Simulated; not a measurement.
# TiAl2: random packings, part 3 of 4

This session takes TiAl2 and sets out to throw the atoms together at random, relax, and see how far above the crystal the cells end.

DFT PBE, scalar-relativistic, plane waves, PAW. Earlier steps stand in the parts before.

### Step 4. Changing settings: occupations.method tetrahedron_uncorrected, width left out

The input, input.yaml:

```yaml
crystal:
  lattice:
    - [-1.9843243296, 1.9843243296, 12.1541794382]
    - [1.9843243296, -1.9843243296, 12.1541794382]
    - [1.9843243296, 1.9843243296, -12.1541794382]
  atoms:
    - { symbol: Ti, position: [0.672121938, 0.172121938, 0.5] }
    - { symbol: Ti, position: [0.922121938, 0.922121938, 0.0] }
    - { symbol: Ti, position: [0.827878062, 0.327878062, 0.5] }
    - { symbol: Ti, position: [0.077878062, 0.077878062, 0.0] }
    - { symbol: Al, position: [0.4135111129, 0.4135111129, 0.0] }
    - { symbol: Al, position: [0.2501209631, 0.2501209631, 0.0] }
    - { symbol: Al, position: [0.7498790369, 0.7498790369, 0.0] }
    - { symbol: Al, position: [0.3364888871, 0.8364888871, 0.5] }
    - { symbol: Al, position: [0.1635111129, 0.6635111129, 0.5] }
    - { symbol: Al, position: [0.4998790369, 0.9998790369, 0.5] }
    - { symbol: Al, position: [0.0001209631, 0.5001209631, 0.5] }
    - { symbol: Al, position: [0.5864888871, 0.5864888871, 0.0] }
basis:
  ecutwfc: 420
kpoints:
  mp_grid: { grid: [12, 12, 12] }
hamiltonian:
  xc: pbe
scf:
  occupations: { method: tetrahedron_uncorrected }
output:
  forces: true
  eigenvalues: true
  stress: true
```

The run is started by

```console
dft run input.yaml --threads 2 --pin off --max-ram 5120MiB --backend cpu --events-out ev --progress --plain --runs-dir out
```

The log of the run (excerpt; [...] marks lines left out):

```text
Warning: RAYON_NUM_THREADS=2 ignored (pool sized by the plan → 2); use --threads N
[...]
Pseudopotentials: kind: paw
Pseudopotential: Ti, paw, valence charge 12, recommended cutoff 420 eV (normal), Ti.paw
Pseudopotential: Al, paw, valence charge 3, recommended cutoff 420 eV (normal), Al.paw
Functional definition: PBE
[...]
Crystal: 12 atoms, lattice volume = 191.430 Å³
[...]
  atom   5  Al    -0.00000000     0.00000000     0.00040292
  atom   6  Al     0.00000000     0.00000000     0.00160236
  atom   7  Al     0.00000000     0.00000000    -0.00160236
  atom   8  Al     0.00000000    -0.00000000    -0.00040292
[...]
--- Stress (GPa, compression-positive) ---
        0.071404       0.000000       0.000000
        0.000000       0.071404       0.000000
        0.000000       0.000000      -0.022117
  P = ⅓ Tr σ = 0.0402 GPa (0.402 kbar)
--- Band table (eV; the first three rows and the last of 163) ---
[...]
```

Run time: 45 s. Hardware: 2 threads of Intel Xeon Platinum 8375C at 2.90GHz (Ice Lake), shared host; peak memory 1.2 GiB.

| run | ending | energy change | pressure (GPa) | gap (eV) | force (eV/Å) | cycles | time |
| --- | --- | --- | --- | --- | --- | --- | --- |
| step 3 | converged | 0 | 0.0 | 0.00 | 0.00 | - | 3.1 min |
| variant | converged | +2.7 meV/atom (σ→0) | 0.0 | 0.00 | 0.01 | 7 | 45 s |

Changing the smearing moves the energy by +2.7 meV/atom (σ→0 values).

### Step 5. Next cell: atoms packed at random at 1.16 times the crystal's volume

3 Ti, 6 Al were thrown into a skewed cell at random, at 1.16 times a reference volume of the solid, and pushed apart as soft spheres.

The cell holds 3 Ti, 6 Al: a = 5.168 Å, b = 5.648 Å, c = 5.740 Å, α = 91.09°, β = 95.66°, γ = 92.30°.

### Step 6. Relaxing on a coarse mesh

Cell and atoms move without symmetry, on a coarse mesh with loose thresholds.

The input, input.yaml:

```yaml
crystal:
  lattice:
    - [5.159537, -0.109732, -0.269161]
    - [-0.109732, 5.646789, -0.056763]
    - [-0.269161, -0.056763, 5.733435]
  atoms:
    - { symbol: Ti, position: [0.3695622868, 0.6413490405, 0.490527021] }
    - { symbol: Ti, position: [0.1718642414, 0.8374857559, 0.9658283784] }
    - { symbol: Ti, position: [0.6026192845, 0.1785053126, 0.2596388456] }
    - { symbol: Al, position: [0.6826342978, 0.9956306223, 0.7550687477] }
    - { symbol: Al, position: [0.1711838366, 0.3395247447, 0.9727265343] }
    - { symbol: Al, position: [0.8548500915, 0.7501036092, 0.3280372249] }
    - { symbol: Al, position: [0.6394697722, 0.5789280277, 0.9455901885] }
    - { symbol: Al, position: [0.1359754199, 0.1020241058, 0.5126578678] }
    - { symbol: Al, position: [0.8962685017, 0.4513998044, 0.624607776] }
  symmetry: { detect: false }
basis:
  ecutwfc: 420
kpoints:
  mp_grid: { grid: [3, 2, 2], shift: [0.0, 0.5, 0.5] }
hamiltonian:
  xc: pbe
scf:
  occupations: { method: gaussian, width: 0.1 }
  lower_state_search: "off"
output:
  forces: true
  stress: true
  eigenvalues: true
relax:
  adjacent_minimum: "off"
  f_tol: 0.04
  max_steps: 70
  cell: { stress_tol: 0.3 }
```

The run is started by

```console
dft run input.yaml --threads 2 --pin off --max-ram 5120MiB --backend cpu --events-out ev --progress --plain --runs-dir out
```

The log of the run (excerpt; [...] marks lines left out):

```text
Warning: RAYON_NUM_THREADS=2 ignored (pool sized by the plan → 2); use --threads N
[...]
[... 4 set-up lines as earlier in the session ...]
[...]
Crystal: 9 atoms, lattice volume = 166.544 Å³
[...]
relax step   7: F+E_penalty+E_count = -10726.46447818 eV  Δ(F+E_penalty+E_count) = -2.038e-1 eV  max|allowed force component| = 4.136e-1 eV/Å  Δτ_max = 0.1949 Å  P = +0.754 GPa  Ω = 146.476 Å³  energy of the carried Pulay correction = +5.106e-3 eV  (6 SCF iters, dr2 threshold 9.00e-7 eV, accepted)
[...]
```

### Step 7. The output, continued: atoms packed at random at 1.16 times the crystal's volume

Output, continued:

```text
Basis set: ecut = 420 eV, 2851 PW (Γ), exchange–correlation on 72×80×80 points (8 copies of the dense FFT grid, shifted against one another)
iter 1 solved again at ethr=1.73e-4 eV; its pass at ethr=3.10e-3 eV (dr2=9.35e-2 eV) is discarded
SCF iter   1: F=—  HF=-10726.554859 eV  |F-HF|=—  |Δ(HF+E_count)|=         —  Δρ=7.11e-3  dr2=9.36e-2  ethr=1.73e-4  ⟨swp⟩=1.0  Hψ=1331  notcnv=0
preconditioner: auto → Kerker (q_TF=auto, 2.309 Å⁻¹)  [metal: Δε(μ)=0.069 eV  Ē_g=4.625 eV  σ=0.100 eV  W_gap=0.37  n_scr=26 (ndim 8)  ℏωp=16.8 eV  f_vac=0.000  D(μ)=7.07/eV (n_scr^D=68)]
SCF iter   2: F=—  HF=-10726.538430 eV  |F-HF|=—  |Δ(HF+E_count)|=   1.64e-2  Δρ=4.01e-3  dr2=3.52e-2  ethr=1.73e-4  ⟨swp⟩=1.0  Hψ=216  notcnv=0
SCF iter   3: F=—  HF=-10726.529716 eV  |F-HF|=—  |Δ(HF+E_count)|=   8.71e-3  Δρ=4.52e-4  dr2=3.88e-4  ethr=6.51e-5  ⟨swp⟩=2.0  Hψ=292  notcnv=0
SCF iter   4: F=—  HF=-10726.529716 eV  |F-HF|=—  |Δ(HF+E_count)|=   5.14e-7  Δρ=1.18e-4  dr2=1.30e-5  ethr=7.19e-7  ⟨swp⟩=2.2  Hψ=308  notcnv=0
iter 5 did not close the SCF: its close was put off for the readings that it lacked (scf_convergence_deferred on its scf_iter line)
SCF iter   5: F=-10726.529715 eV  HF=-10726.529716 eV  |F-HF|=3.82e-7  |Δ(HF+E_count)|=   2.55e-7  Δρ=2.24e-5  dr2=6.56e-7  ethr=2.41e-8  ⟨swp⟩=2.5  Hψ=383  notcnv=0
SCF iter   6: F=-10726.529716 eV  HF=-10726.529716 eV  |F-HF|=5.27e-8  |Δ(HF+E_count)|=   1.29e-7  Δρ=6.70e-6  dr2=6.91e-8  ethr=1.21e-9  ⟨swp⟩=6.2  Hψ=1204  notcnv=0
SCF 8 converged in 6 iterations: F = -10726.529716 eV  dr2 = 6.91e-8
relax step   8: F+E_penalty+E_count = -10726.52971559 eV  Δ(F+E_penalty+E_count) = -6.524e-2 eV  max|allowed force component| = 9.295e-2 eV/Å  Δτ_max = 0.1118 Å  P = -0.093 GPa  Ω = 146.945 Å³  energy of the carried Pulay correction = +4.980e-3 eV  (6 SCF iters, dr2 threshold 9.00e-7 eV, accepted)
Crystal: 9 atoms, lattice volume = 147.063 Å³
Basis set: ecut = 420 eV, 2849 PW (Γ), exchange–correlation on 72×80×80 points (8 copies of the dense FFT grid, shifted against one another)
iter 1 solved again at ethr=6.61e-5 eV; its pass at ethr=3.10e-3 eV (dr2=3.57e-2 eV) is discarded
SCF iter   1: F=—  HF=-10726.543771 eV  |F-HF|=—  |Δ(HF+E_count)|=         —  Δρ=4.29e-3  dr2=3.82e-2  ethr=6.61e-5  ⟨swp⟩=1.0  Hψ=1121  notcnv=0
preconditioner: auto → Kerker (q_TF=auto, 2.309 Å⁻¹)  [metal: Δε(μ)=0.039 eV  Ē_g=4.620 eV  σ=0.100 eV  W_gap=0.22  n_scr=26 (ndim 8)  ℏωp=16.8 eV  f_vac=0.000  D(μ)=7.84/eV (n_scr^D=80)]
SCF iter   2: F=—  HF=-10726.538819 eV  |F-HF|=—  |Δ(HF+E_count)|=   4.95e-3  Δρ=2.14e-3  dr2=1.05e-2  ethr=6.61e-5  ⟨swp⟩=1.0  Hψ=216  notcnv=0
SCF iter   3: F=—  HF=-10726.536913 eV  |F-HF|=—  |Δ(HF+E_count)|=   1.91e-3  Δρ=3.16e-4  dr2=2.35e-4  ethr=1.94e-5  ⟨swp⟩=2.5  Hψ=298  notcnv=0
SCF iter   4: F=—  HF=-10726.536921 eV  |F-HF|=—  |Δ(HF+E_count)|=   8.84e-6  Δρ=6.74e-5  dr2=6.82e-6  ethr=4.35e-7  ⟨swp⟩=2.0  Hψ=358  notcnv=0
iter 5 did not close the SCF: its close was put off for the readings that it lacked (scf_convergence_deferred on its scf_iter line)
SCF iter   5: F=-10726.536920 eV  HF=-10726.536920 eV  |F-HF|=1.35e-7  |Δ(HF+E_count)|=   9.51e-7  Δρ=1.45e-5  dr2=3.30e-7  ethr=1.26e-8  ⟨swp⟩=2.5  Hψ=353  notcnv=0
SCF iter   6: F=-10726.536920 eV  HF=-10726.536920 eV  |F-HF|=3.61e-8  |Δ(HF+E_count)|=   2.81e-8  Δρ=4.99e-6  dr2=4.53e-8  ethr=6.10e-10  ⟨swp⟩=5.5  Hψ=991  notcnv=0
SCF 9 converged in 6 iterations: F = -10726.536920 eV  dr2 = 4.53e-8
relax step   9: F+E_penalty+E_count = -10726.53692037 eV  Δ(F+E_penalty+E_count) = -7.205e-3 eV  max|allowed force component| = 6.525e-2 eV/Å  Δτ_max = 0.0609 Å  P = -0.063 GPa  Ω = 147.063 Å³  energy of the carried Pulay correction = +4.948e-3 eV  (6 SCF iters, dr2 threshold 5.98e-7 eV, accepted)
Crystal: 9 atoms, lattice volume = 146.870 Å³
Basis set: ecut = 420 eV, 2853 PW (Γ), exchange–correlation on 72×80×80 points (8 copies of the dense FFT grid, shifted against one another)
iter 1 solved again at ethr=1.43e-5 eV; its pass at ethr=3.10e-3 eV (dr2=7.75e-3 eV) is discarded
SCF iter   1: F=—  HF=-10726.540236 eV  |F-HF|=—  |Δ(HF+E_count)|=         —  Δρ=2.19e-3  dr2=8.13e-3  ethr=1.43e-5  ⟨swp⟩=2.0  Hψ=994  notcnv=0
preconditioner: auto → Kerker (q_TF=auto, 2.309 Å⁻¹)  [metal: Δε(μ)=0.039 eV  Ē_g=4.625 eV  σ=0.100 eV  W_gap=0.22  n_scr=26 (ndim 8)  ℏωp=16.8 eV  f_vac=0.000  D(μ)=8.62/eV (n_scr^D=82)]
SCF iter   2: F=—  HF=-10726.538939 eV  |F-HF|=—  |Δ(HF+E_count)|=   1.30e-3  Δρ=1.19e-3  dr2=2.75e-3  ethr=1.43e-5  ⟨swp⟩=1.0  Hψ=216  notcnv=0
SCF iter   3: F=—  HF=-10726.538340 eV  |F-HF|=—  |Δ(HF+E_count)|=   5.99e-4  Δρ=1.60e-4  dr2=4.85e-5  ethr=5.09e-6  ⟨swp⟩=2.5  Hψ=305  notcnv=0
SCF iter   4: F=—  HF=-10726.538393 eV  |F-HF|=—  |Δ(HF+E_count)|=   5.29e-5  Δρ=4.26e-5  dr2=2.17e-6  ethr=8.99e-8  ⟨swp⟩=2.0  Hψ=298  notcnv=0
SCF iter   5: F=—  HF=-10726.538393 eV  |F-HF|=—  |Δ(HF+E_count)|=   1.01e-7  Δρ=1.58e-5  dr2=3.93e-7  ethr=4.02e-9  ⟨swp⟩=2.0  Hψ=381  notcnv=0
SCF iter   6: F=-10726.538393 eV  HF=-10726.538393 eV  |F-HF|=6.07e-9  |Δ(HF+E_count)|=   5.08e-8  Δρ=2.95e-6  dr2=1.42e-8  ethr=4.93e-10  ⟨swp⟩=7.2  Hψ=995  notcnv=0
SCF 10 converged in 6 iterations: F = -10726.538393 eV  dr2 = 1.42e-8
relax step  10: F+E_penalty+E_count = -10726.53839283 eV  Δ(F+E_penalty+E_count) = -1.472e-3 eV  max|allowed force component| = 9.724e-3 eV/Å  Δτ_max = 0.0406 Å  P = +0.020 GPa  Ω = 146.870 Å³  energy of the carried Pulay correction = +5.000e-3 eV  (6 SCF iters, dr2 threshold 2.66e-7 eV, accepted)
[... 1 set-up line as earlier in the session ...]
iter 1 solved again at ethr=1.14e-7 eV; its pass at ethr=3.10e-3 eV (dr2=6.17e-5 eV) is discarded
SCF iter   1: F=—  HF=-10726.535822 eV  |F-HF|=—  |Δ(HF+E_count)|=         —  Δρ=1.45e-4  dr2=3.12e-6  ethr=1.14e-7  ⟨swp⟩=3.3  Hψ=1517  notcnv=0
preconditioner: auto → Kerker (q_TF=auto, 2.309 Å⁻¹)  [metal: Δε(μ)=0.041 eV  Ē_g=4.625 eV  σ=0.100 eV  W_gap=0.23  n_scr=26 (ndim 8)  ℏωp=16.8 eV  f_vac=0.000  D(μ)=8.57/eV (n_scr^D=82)]
SCF iter   2: F=—  HF=-10726.535900 eV  |F-HF|=—  |Δ(HF+E_count)|=   7.85e-5  Δρ=7.57e-5  dr2=1.10e-6  ethr=5.78e-9  ⟨swp⟩=2.0  Hψ=341  notcnv=0
SCF iter   3: F=—  HF=-10726.535906 eV  |F-HF|=—  |Δ(HF+E_count)|=   5.66e-6  Δρ=1.02e-5  dr2=5.96e-8  ethr=2.05e-9  ⟨swp⟩=2.0  Hψ=339  notcnv=0
iter 4 did not close the SCF: its close was put off for the readings that it lacked (scf_convergence_deferred on its scf_iter line)
SCF iter   4: F=-10726.535906 eV  HF=-10726.535906 eV  |F-HF|=2.68e-9  |Δ(HF+E_count)|=   5.94e-8  Δρ=2.32e-6  dr2=2.98e-9  ethr=1.10e-10  ⟨swp⟩=2.2  Hψ=344  notcnv=0
iter 5 did not close the SCF: its close was put off for the readings that it lacked (scf_convergence_deferred on its scf_iter line)
SCF iter   5: F=-10726.535906 eV  HF=-10726.535906 eV  |F-HF|=1.38e-10  |Δ(HF+E_count)|=   3.42e-9  Δρ=4.60e-7  dr2=2.93e-10  ethr=5.52e-12  ⟨swp⟩=3.0  Hψ=403  notcnv=0
SCF iter   6: F=-10726.535906 eV  HF=-10726.535906 eV  |F-HF|=1.82e-11  |Δ(HF+E_count)|=  7.28e-12  Δρ=9.68e-8  dr2=1.92e-11  ethr=1.00e-12  ⟨swp⟩=3.2  Hψ=693  notcnv=0
SCF 11 converged in 6 iterations: F = -10726.535906 eV  dr2 = 1.92e-11
relax step  11: F+E_penalty+E_count = -10726.53590573 eV  Δ(F+E_penalty+E_count) = +2.487e-3 eV  max|allowed force component| = 9.621e-3 eV/Å  Δτ_max = 0.0000 Å  P = +0.009 GPa  Ω = 146.870 Å³  stress off target by 2.70e-1 GPa  SCF on the basis re-selected at this cell (its energy is not comparable with the rows above)  (6 SCF iters)
basis re-selected at this cell: Δ(F+E_penalty+E_count) = +2.487e-3 eV, ΔP = -0.011 GPa vs the last step (what re-selecting the basis moved, of the pressure what is left beyond the Pulay correction that the steps carried, after the strain that the cell walked since its last selection, with what the two solves' SCF thresholds leave and, on support functions, any second-order correction that the steps lacked; it is no measure of the basis error at this ecutwfc). This SCF's stress stands 2.70e-1 GPa from its target on what of the cell is left free (relax.cell.stress_tol is 3.00e-1 GPa) and its largest allowed force component is 9.62e-3 eV/Å (relax.f_tol is 4.00e-2 eV/Å): within both
SCF converged after 6 iterations
Free energy (F): -10726.535906 eV
Harris-Foulkes:  -10726.535906 eV  (|F-HF|=1.82e-11)
Internal energy: -10726.493064 eV  (E = F + TS)
E sigma→0 (E₀):  -10726.514485 eV
Entropy (-TS):   -0.042842 eV (-4.760 meV/atom)
Fermi energy:    10.083022 eV
--- Per-component energies (eV) ---
  E_band       = -499.846144
  E_kinetic    = 956.866523
  E_local      = -3497.589874  (includes V_loc(G=0)·N_el)
  E_nonlocal   = 88.584326
  E_hartree    = 1515.157084
  E_xc         = -532.392149
  E_vxc        = -541.650838  (∫ρ·V_xc dr)
  E_paw        = -5948.853341  (= ΣΔE_a)
  E_vpaw       = -536.371070  (= ΣTr[D̂ρ^β])
  E_aug_tail   = 0.000356  (compensation charges beyond the density's cutoff)
  E_ewald      = -3308.265989
  E_smearing   = -0.042842  (= −TS)
  E_closure    = 0.000000  (closes the sum)
  Σ components = -10726.535906   (vs F -10726.535906, Δ=0.00e0)
--- Forces (eV/Å), atoms counted from 1 ---
  atom   1  Ti     0.00112671     0.00243405    -0.00261518
  atom   2  Ti     0.00036176    -0.00105592    -0.00052404
  atom   3  Ti    -0.00275941     0.00290699     0.00025398
  atom   4  Al     0.00173859     0.00784709    -0.00612099
  atom   5  Al    -0.00064028     0.00621604    -0.00518430
  atom   6  Al     0.00375022     0.00654269    -0.00715278
  atom   7  Al    -0.00173500    -0.00860472     0.00688872
  atom   8  Al    -0.00119480    -0.00666557     0.00567176
  atom   9  Al    -0.00064576    -0.00962071     0.00878276
  max |Σ_I F_I| component: 2.04e-6 eV/Å
--- Stress (GPa, compression-positive) ---
        0.000165      -0.185644      -0.180352
       -0.185644       0.017276      -0.035284
       -0.180352      -0.035284       0.009044
  P = ⅓ Tr σ = 0.0088 GPa (0.088 kbar)
--- Band table (eV; the first three rows and the last of 6) ---
  k-point 0: bands = ["-46.8985", "-46.8963", "-46.8667", "-23.2754", "-23.2699", "-23.2413", "-23.2382", "-23.1773", "-23.1757", "-23.1491", "-22.9747", "-22.9729", "0.8446", "2.6333", "3.4403", "4.9958", "6.5405", "6.6090", "6.8166", "6.9904", "7.3377", "7.8575", "8.0916", "9.0452", "9.5077", "9.5323", "9.9895", "10.0414", "10.4107", "10.5559", "11.0318", "11.2695", "11.3816", "11.5734", "11.6514", "12.1998"]
  k-point 1: bands = ["-46.9076", "-46.8780", "-46.8759", "-23.2832", "-23.2529", "-23.2505", "-23.1844", "-23.1663", "-23.1640", "-23.1459", "-23.1432", "-22.8840", "0.7071", "3.2939", "3.2968", "4.9062", "5.7249", "5.7270", "7.4966", "7.4979", "7.7358", "8.3574", "8.3606", "8.5077", "8.9137", "8.9170", "10.2567", "10.5135", "10.5228", "10.6129", "11.1834", "11.1853", "11.7929", "11.9160", "11.9878", "12.1432"]
  k-point 2: bands = ["-46.9061", "-46.8838", "-46.8716", "-23.2799", "-23.2616", "-23.2448", "-23.1993", "-23.1917", "-23.1617", "-23.1500", "-23.0926", "-22.8946", "1.4254", "3.1694", "3.3041", "4.1754", "4.6368", "6.2876", "6.7888", "7.4503", "7.8922", "8.0601", "8.7233", "8.9192", "9.0734", "9.2949", "9.7410", "10.0603", "10.5690", "10.6065", "10.7336", "11.5652", "11.7465", "11.8263", "11.8949", "12.4049"]
  k-point 5: bands = ["-46.9061", "-46.8839", "-46.8715", "-23.2821", "-23.2566", "-23.2477", "-23.1987", "-23.1920", "-23.1607", "-23.1505", "-23.0934", "-22.8945", "1.5215", "2.9044", "3.1255", "4.6768", "5.0268", "5.1855", "7.5386", "7.9665", "8.0299", "8.2734", "8.3184", "8.4384", "9.1521", "9.3829", "9.5496", "9.7906", "10.5699", "10.5895", "11.2088", "11.2996", "11.5687", "11.7577", "11.8367", "12.3805"]
--- Relaxed structure (10 steps of the walk, 10 accepted, 1 SCFs on fresh bases) ---
  F+E_penalty+E_count = -10726.53590573 eV   max|allowed force component| = 9.621e-3 eV/Å   (the final SCF, on the basis selected at the relaxed cell)
  cell:  # Å, volume = 146.8698 Å³
    - [5.074151920336045, 0.05150952675325025, 0.04295928577116598]
    - [0.04832255226376261, 5.387433409194862, -0.27299623319637434]
    - [0.05761126449359655, -0.2783656404794869, 5.387765823852091]
  atoms:
    - { symbol: Ti, position: [0.39153251847264336, 0.5461722263609001, 0.5348362734046056] }
    - { symbol: Ti, position: [0.05868059507808772, 0.8730601295603749, 0.8751859487213707] }
    - { symbol: Ti, position: [0.7246203029381554, 0.20561288920451817, 0.2083066132485926] }
    - { symbol: Al, position: [0.5572276633042405, 1.038757683427816, 0.7142340119748279] }
    - { symbol: Al, position: [0.22591141677110305, 0.36692882210999705, 1.0424659800010547] }
    - { symbol: Al, position: [0.891504255965238, 0.70411739131755, 0.3768727909225251] }
    - { symbol: Al, position: [0.559761708598711, 0.7100642476636895, 1.0317768947286456] }
    - { symbol: Al, position: [0.22361050755219883, 0.04903210520505125, 0.3709486582551885] }
    - { symbol: Al, position: [0.8915787637196227, 0.38120552825010334, 0.7000554129431901] }
```

Wall time 19 s (2 threads of Intel Xeon Platinum 8375C at 2.90GHz (Ice Lake), shared host); peak memory 0.46 GiB.

Relaxation path:

| step | energy from step 1 (eV/cell) | largest force component (eV/Å) | pressure (GPa) | volume (Å³) |
| --- | --- | --- | --- | --- |
| 1 | 0.0000 | 1.5536 | -4.07 | 166.54 |
| 2 | -1.0393 | 0.8596 | 0.16 | 154.07 |
| 3 | -1.6101 | 0.3975 | 1.21 | 150.18 |
| 4 | -2.0147 | 0.4373 | 0.98 | 150.02 |
| 5 | -2.3267 | 0.4374 | 0.84 | 149.51 |
| 6 | -2.6244 | 0.4446 | -1.49 | 151.53 |
| 7 | -2.8282 | 0.4136 | 0.75 | 146.48 |
| 8 | -2.8934 | 0.0930 | -0.09 | 146.94 |
| 9 | -2.9006 | 0.0653 | -0.06 | 147.06 |
| 10 | -2.9021 | 0.0097 | 0.02 | 146.87 |
| 11 | -2.8996 | 0.0096 | 0.01 | 146.87 |

Step 1 is the start. Step 11 repeats the geometry before on a plane-wave basis chosen anew for that cell, so the energy can jump there without any move; the table keeps such jumps.

| input's cell | before | after | change |
| --- | --- | --- | --- |
| a (Å) | 5.168 | 5.075 | -1.8 % |
| b (Å) | 5.648 | 5.395 | -4.5 % |
| c (Å) | 5.740 | 5.395 | -6.0 % |
| α (°) | 91.09 | 95.85 | +4.76° |
| β (°) | 95.66 | 88.93 | -6.73° |
| γ (°) | 92.30 | 88.93 | -3.37° |
| volume (Å³/atom) | 18.50 | 16.32 | -11.8 % |

The largest move, 0.90 Å, apart from the change of the cell, is shared by several atoms, Al8 among them.

(Part 3 of 4 ends here.)
